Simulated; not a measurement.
# C5H4F6O2Ti: single points with varied inputs

Aim: run C5H4F6O2Ti under a spread of inputs, and see what each costs and gives.

Computed with an electronic-structure code, Gaussian basis. Level: the settings change from run to run.

**1. The geometry**

The structure was relaxed beforehand with PBE0-D4 in a triple-zeta def2 set.

SMILES `CC1=CC(C(F)(F)F)=[O+][Ti-]([F])([F])([F])[O]1`, 18 atoms, charge 0, spin multiplicity 1.

Atoms are counted from 1 here; the program's logs count them from 0.

Bond lengths: C1–C2 1.490 Å, C1–H15 1.088 Å, C1–H16 1.093 Å, C1–H17 1.092 Å, C2–C3 1.414 Å, C2–O14 1.253 Å, C3–C4 1.366 Å, C3–H18 1.078 Å, C4–C5 1.531 Å, C4–O9 1.276 Å, C5–F6 1.330 Å, C5–F7 1.330 Å, C5–F8 1.333 Å, O9–Ti10 1.952 Å, Ti10–F11 1.749 Å, Ti10–F12 1.757 Å, Ti10–F13 1.749 Å, Ti10–O14 2.049 Å. Angles: C2–C1–H15 112.4°, C2–C1–H16 108.6°, C2–C1–H17 109.1°, H15–C1–H16 109.4°, H15–C1–H17 110.2°, H16–C1–H17 107.0°, C1–C2–C3 120.7°, C1–C2–O14 117.4°, C3–C2–O14 121.9°, C2–C3–C4 119.7°, C2–C3–H18 120.3°, C4–C3–H18 120.0°, C3–C4–C5 120.4°, C3–C4–O9 127.0°, C5–C4–O9 112.6°, C4–C5–F6 110.0°, C4–C5–F7 110.1°, C4–C5–F8 111.9° and more.

**2. r2SCAN0/def2-TZVPD**

This run has density fitting with def2-universal-jkfit, D4 dispersion.

Input file in.yaml:

```yaml
crystal:
  periodic: [false, false, false]
  atoms:
    - {symbol: C, position_ang: [-1.356580, -1.149304, 2.128386]}
    - {symbol: C, position_ang: [-0.493820, -0.626561, 1.032256]}
    - {symbol: C, position_ang: [-1.004684, 0.292854, 0.086487]}
    - {symbol: C, position_ang: [-0.191094, 0.767624, -0.903350]}
    - {symbol: C, position_ang: [-0.725831, 1.765176, -1.934033]}
    - {symbol: F, position_ang: [-0.030699, 2.897401, -1.875606]}
    - {symbol: F, position_ang: [-0.609437, 1.262522, -3.159392]}
    - {symbol: F, position_ang: [-2.009948, 2.055704, -1.724955]}
    - {symbol: O, position_ang: [1.035150, 0.472616, -1.096334]}
    - {symbol: Ti, position_ang: [2.322426, -0.691606, -0.203455]}
    - {symbol: F, position_ang: [2.356631, -2.413438, -0.506928]}
    - {symbol: F, position_ang: [3.484509, -0.173542, -1.414980]}
    - {symbol: F, position_ang: [3.172122, -0.172765, 1.234167]}
    - {symbol: O, position_ang: [0.692252, -1.027318, 0.991394]}
    - {symbol: H, position_ang: [-2.391776, -0.828725, 2.030499]}
    - {symbol: H, position_ang: [-0.956229, -0.799011, 3.083705]}
    - {symbol: H, position_ang: [-1.299707, -2.239538, 2.139458]}
    - {symbol: H, position_ang: [-2.030683, 0.619210, 0.144484]}
basis:
  gaussian: {orbitals: def2-TZVPD, fitting: {mean_field: def2-universal-jkfit}}
hamiltonian: {xc: {name: r2SCAN0}, dispersion: d4}
output: {forces: true}
```

On the command line:

```bash
$ dft run in.yaml --threads 11 --pin off --events-out ev --progress --plain --max-ram 120832MiB --backend cuda --devices 0, --max-vram 75GiB
```

What it wrote (excerpt; [...] marks lines left out):

```text
Functional definition: r2SCAN0
  name "r2SCAN0"
  cite "Bursch, Neugebauer, Ehlert & Grimme, J. Chem. Phys. 156, 134105 (2022) doi:10.1063/5.0086040"
  cite "Furness, Kaplan, Ning, Perdew & Sun, J. Phys. Chem. Lett. 11, 8208 (2020) doi:10.1021/acs.jpclett.0c02405"
  cite "Furness, Kaplan, Ning, Perdew & Sun, J. Phys. Chem. Lett. 11, 9248 (2020) doi:10.1021/acs.jpclett.0c03077"
  parent r2scan
[...]
1327 factors; integrals over basis functions are off by at most 1.6e0 eV
[...]
mean field -48763.38520862 eV, -1792.0213534070 hartree, gradient 3.3e-5 eV, S^2 0.000000; 0 other end points of the search recorded, 0 dependent functions left out
[...]
reference -48763.38523426 eV, -1792.0213543494 hartree; 63, 63 occupied and 526, 526 virtual orbitals, 1327 factors
Total energy: -48763.56364724 eV, -1792.0279109056 hartree
Atom 0 at    -1.356580    -1.149304     2.128386 Å, force    -0.047108    -0.022321     0.047621 eV/Å
Atom 1 at    -0.493820    -0.626561     1.032256 Å, force     0.177789    -0.049437    -0.022892 eV/Å
Atom 2 at    -1.004684     0.292854     0.086487 Å, force    -0.012604     0.058196    -0.066380 eV/Å
Atom 3 at    -0.191094     0.767624    -0.903350 Å, force     0.057332    -0.060597     0.050857 eV/Å
Atom 4 at    -0.725831     1.765176    -1.934033 Å, force    -0.032956     0.055540    -0.055676 eV/Å
Atom 5 at    -0.030699     2.897401    -1.875606 Å, force    -0.170717    -0.262684    -0.036201 eV/Å
Atom 6 at    -0.609437     1.262522    -3.159392 Å, force    -0.028549     0.140214     0.280738 eV/Å
Atom 7 at    -2.009948     2.055704    -1.724955 Å, force     0.309233    -0.058788    -0.063622 eV/Å
Atom 8 at     1.035150     0.472616    -1.096334 Å, force    -0.183961     0.027369     0.050879 eV/Å
Atom 9 at     2.322426    -0.691606    -0.203455 Å, force     0.003744    -0.003035     0.002537 eV/Å
Atom 10 at     2.356631    -2.413438    -0.506928 Å, force     0.002238     0.129392     0.023850 eV/Å
Atom 11 at     3.484509    -0.173542    -1.414980 Å, force    -0.097994    -0.047715     0.107658 eV/Å
Atom 12 at     3.172122    -0.172765     1.234167 Å, force    -0.059839    -0.041969    -0.109017 eV/Å
Atom 13 at     0.692252    -1.027318     0.991394 Å, force    -0.189592     0.114062    -0.055088 eV/Å
Atom 14 at    -2.391776    -0.828725     2.030499 Å, force     0.159023    -0.043842     0.008992 eV/Å
Atom 15 at    -0.956229    -0.799011     3.083705 Å, force    -0.044841    -0.047206    -0.142168 eV/Å
Atom 16 at    -1.299707    -2.239538     2.139458 Å, force     0.003053     0.158403    -0.007985 eV/Å
Atom 17 at    -2.030683     0.619210     0.144484 Å, force     0.155747    -0.045583    -0.014102 eV/Å
Dipole moment:    -1.116285    -0.063295     0.614193 e Å
```

Wall time 2.9 s (1 × H100 with 11 threads of AMD EPYC 7R13, shared host); peak host memory 1.4 GiB.

Largest force 0.321 eV/Å, dipole 6.13 D.

**3. LC-wPBE/def2-mTZVP**

Set apart from the defaults: charge -1, multiplicity 2, restricted open-shell orbitals.

in.yaml, as its differences from that of step 2:

```diff
@@ -22,4 +22,6 @@
 basis:
-  gaussian: {orbitals: def2-TZVPD, fitting: {mean_field: def2-universal-jkfit}}
-hamiltonian: {xc: {name: r2SCAN0}, dispersion: d4}
+  gaussian: {orbitals: def2-mTZVP}
+total_charge: -1
+magnetization: {spin_polarized: false, initial_magnetization: 1}
+hamiltonian: {xc: {name: LC-wPBE}}
 output: {forces: true}
```

Same command.

What it wrote (excerpt; [...] marks lines left out):

```text
Functional definition: LC-wPBE
  name "LC-wPBE"
  cite "Vydrov & Scuseria, J. Chem. Phys. 125, 234109 (2006) doi:10.1063/1.2409292"
  cite "Heyd & Scuseria, J. Chem. Phys. 120, 7274 (2004) doi:10.1063/1.1668634"
  cite "Ernzerhof & Perdew, J. Chem. Phys. 109, 3313 (1998) doi:10.1063/1.476928"
  cite "Perdew, Burke & Ernzerhof, Phys. Rev. Lett. 77, 3865 (1996) doi:10.1103/PhysRevLett.77.3865"
  parent pbe
[...]
2600 factors; their error is unknown
848 factors; integrals over basis functions are off by at most 1.1e-5 eV
[...]
mean field -48759.63915303 eV, -1791.8836884035 hartree, gradient 3.1e-5 eV, S^2 0.750000; 6 other end points of the search recorded, 0 dependent functions left out
[...]
reference -48759.63915304 eV, -1791.8836884039 hartree; 64, 63 occupied and 238, 239 virtual orbitals, 2600 factors
Total energy: -48759.63915304 eV, -1791.8836884039 hartree
[...]
Atom 8 at     1.035150     0.472616    -1.096334 Å, force     3.605306    -1.128832    -0.222381 eV/Å
Atom 9 at     2.322426    -0.691606    -0.203455 Å, force    -3.931395     1.043240     0.500271 eV/Å
Atom 10 at     2.356631    -2.413438    -0.506928 Å, force     0.388132    -1.241368    -0.403208 eV/Å
Atom 11 at     3.484509    -0.173542    -1.414980 Å, force     1.097829     0.242994    -0.826698 eV/Å
Atom 12 at     3.172122    -0.172765     1.234167 Å, force     0.981897     0.387670     0.861465 eV/Å
Atom 13 at     0.692252    -1.027318     0.991394 Å, force     3.651434    -1.117304    -0.230088 eV/Å
Atom 14 at    -2.391776    -0.828725     2.030499 Å, force    -0.043604    -0.003596     0.004140 eV/Å
Atom 15 at    -0.956229    -0.799011     3.083705 Å, force    -0.110955    -0.047140     0.152826 eV/Å
Atom 16 at    -1.299707    -2.239538     2.139458 Å, force    -0.125121    -0.081969     0.059311 eV/Å
Atom 17 at    -2.030683     0.619210     0.144484 Å, force    -0.083251    -0.003621     0.041199 eV/Å
Dipole moment:    -0.577524     0.143589     0.089556 e Å
```

It took 6 s on 1 × H100 with 11 threads of AMD EPYC 7R13, shared host; peak host memory 1.4 GiB.

Largest force 4.101 eV/Å.

**4. r2SCANh/ANO-RCC-VTZP**

Set apart from the defaults: finite nuclei, a point charge of 2.00 e beside it, D4 dispersion.

in.yaml, as its differences from that of step 3:

```diff
@@ -22,6 +22,4 @@
 basis:
-  gaussian: {orbitals: def2-mTZVP}
-total_charge: -1
-magnetization: {spin_polarized: false, initial_magnetization: 1}
-hamiltonian: {xc: {name: LC-wPBE}}
+  gaussian: {orbitals: ANO-RCC-VTZP, nuclear_model: gaussian, point_charges: [{charge: 2.00, position_ang: [7.211, -0.337, -0.792]}]}
+hamiltonian: {xc: {name: r2SCANh}, dispersion: d4}
 output: {forces: true}
```

The command is unchanged.

What it wrote (excerpt; [...] marks lines left out):

```text
Functional definition: r2SCANh
  name "r2SCANh"
  cite "Bursch, Neugebauer, Ehlert & Grimme, J. Chem. Phys. 156, 134105 (2022) doi:10.1063/5.0086040"
  cite "Furness, Kaplan, Ning, Perdew & Sun, J. Phys. Chem. Lett. 11, 8208 (2020) doi:10.1021/acs.jpclett.0c02405"
  cite "Furness, Kaplan, Ning, Perdew & Sun, J. Phys. Chem. Lett. 11, 9248 (2020) doi:10.1021/acs.jpclett.0c03077"
  parent r2scan
[...]
3519 factors; their error is unknown
[...]
mean field -48906.50737298 eV, -1797.2809959356 hartree, gradient 2.5e-5 eV, S^2 0.000000; 0 other end points of the search recorded, 0 dependent functions left out
[...]
reference -48906.50740676 eV, -1797.2809971771 hartree; 63, 63 occupied and 442, 442 virtual orbitals, 3519 factors
Total energy: -48906.67035709 eV, -1797.2869854914 hartree
Relativity: scalar
[...]
Atom 8 at     1.035150     0.472616    -1.096334 Å, force     1.295140    -0.534465     0.142932 eV/Å
Atom 9 at     2.322426    -0.691606    -0.203455 Å, force    -3.631443    -0.418276     0.847253 eV/Å
Atom 10 at     2.356631    -2.413438    -0.506928 Å, force     0.364147     0.141433    -0.051580 eV/Å
Atom 11 at     3.484509    -0.173542    -1.414980 Å, force     1.889020     0.365044    -0.805801 eV/Å
Atom 12 at     3.172122    -0.172765     1.234167 Å, force     0.788796     0.139321     0.202812 eV/Å
Atom 13 at     0.692252    -1.027318     0.991394 Å, force     1.218563    -0.040120    -0.443139 eV/Å
Atom 14 at    -2.391776    -0.828725     2.030499 Å, force     0.131229    -0.030148     0.004656 eV/Å
Atom 15 at    -0.956229    -0.799011     3.083705 Å, force    -0.024756    -0.036948    -0.057419 eV/Å
Atom 16 at    -1.299707    -2.239538     2.139458 Å, force     0.003898     0.079793     0.017574 eV/Å
Atom 17 at    -2.030683     0.619210     0.144484 Å, force     0.088605    -0.026671    -0.015719 eV/Å
Dipole moment:    -1.989941    -0.032266     0.756438 e Å
```

Wall time 8 s (1 × H100 with 11 threads of AMD EPYC 7R13, shared host); peak host memory 2.3 GiB.

Largest force 3.752 eV/Å, dipole 10.23 D.

**5. rPW86-PBE/aug-cc-pVDZ**

Set apart from the defaults: a grid of angular degree 47, finite nuclei.

in.yaml, as its differences from that of step 4:

```diff
@@ -22,4 +22,4 @@
 basis:
-  gaussian: {orbitals: ANO-RCC-VTZP, nuclear_model: gaussian, point_charges: [{charge: 2.00, position_ang: [7.211, -0.337, -0.792]}]}
-hamiltonian: {xc: {name: r2SCANh}, dispersion: d4}
+  gaussian: {orbitals: aug-cc-pVDZ, final_grid: {core_spheres: 20, valence_spheres: 16, degree: 47}, nuclear_model: gaussian}
+hamiltonian: {xc: {name: rPW86-PBE}}
 output: {forces: true}
```

Same command.

What it wrote (excerpt; [...] marks lines left out):

```text
Functional definition: rPW86-PBE
  name "rPW86-PBE"
  cite "Murray, Lee & Langreth, J. Chem. Theory Comput. 5, 2754 (2009) doi:10.1021/ct900365q"
  cite "Perdew, Burke & Ernzerhof, Phys. Rev. Lett. 77, 3865 (1996) doi:10.1103/PhysRevLett.77.3865"
  parent pbe
[...]
3368 factors; their error is unknown
[...]
mean field -48832.69775831 eV, -1794.5685426265 hartree, gradient 1.7e-5 eV, S^2 0.000000; 0 other end points of the search recorded, 0 dependent functions left out
[...]
reference -48832.69798293 eV, -1794.5685508811 hartree; 63, 63 occupied and 331, 331 virtual orbitals, 3368 factors
Total energy: -48832.69798293 eV, -1794.5685508811 hartree
Atom 0 at    -1.356580    -1.149304     2.128386 Å, force    -0.100300    -0.064442     0.126698 eV/Å
Atom 1 at    -0.493820    -0.626561     1.032256 Å, force    -1.085710     0.250542     0.172468 eV/Å
[...]
Atom 8 at     1.035150     0.472616    -1.096334 Å, force     0.955443     0.042344    -0.499107 eV/Å
Atom 9 at     2.322426    -0.691606    -0.203455 Å, force    -0.521836     0.133444     0.071866 eV/Å
Atom 10 at     2.356631    -2.413438    -0.506928 Å, force     0.035998    -1.237745    -0.223881 eV/Å
Atom 11 at     3.484509    -0.173542    -1.414980 Å, force     0.812028     0.360810    -0.844479 eV/Å
Atom 12 at     3.172122    -0.172765     1.234167 Å, force     0.622713     0.373312     1.028645 eV/Å
Atom 13 at     0.692252    -1.027318     0.991394 Å, force     1.200965    -0.602454     0.213416 eV/Å
Atom 14 at    -2.391776    -0.828725     2.030499 Å, force    -0.372864     0.107624    -0.018213 eV/Å
Atom 15 at    -0.956229    -0.799011     3.083705 Å, force     0.107234     0.102171     0.353191 eV/Å
Atom 16 at    -1.299707    -2.239538     2.139458 Å, force    -0.007045    -0.383025     0.034012 eV/Å
Atom 17 at    -2.030683     0.619210     0.144484 Å, force    -0.402743     0.120076     0.031415 eV/Å
Dipole moment:    -1.043357    -0.055997     0.570160 e Å
```

Wall time 3.3 s (1 × H100 with 11 threads of AMD EPYC 7R13, shared host); peak host memory 1.4 GiB.

Largest force 1.792 eV/Å, dipole 5.72 D.

(Continued in part 2 of 2.)
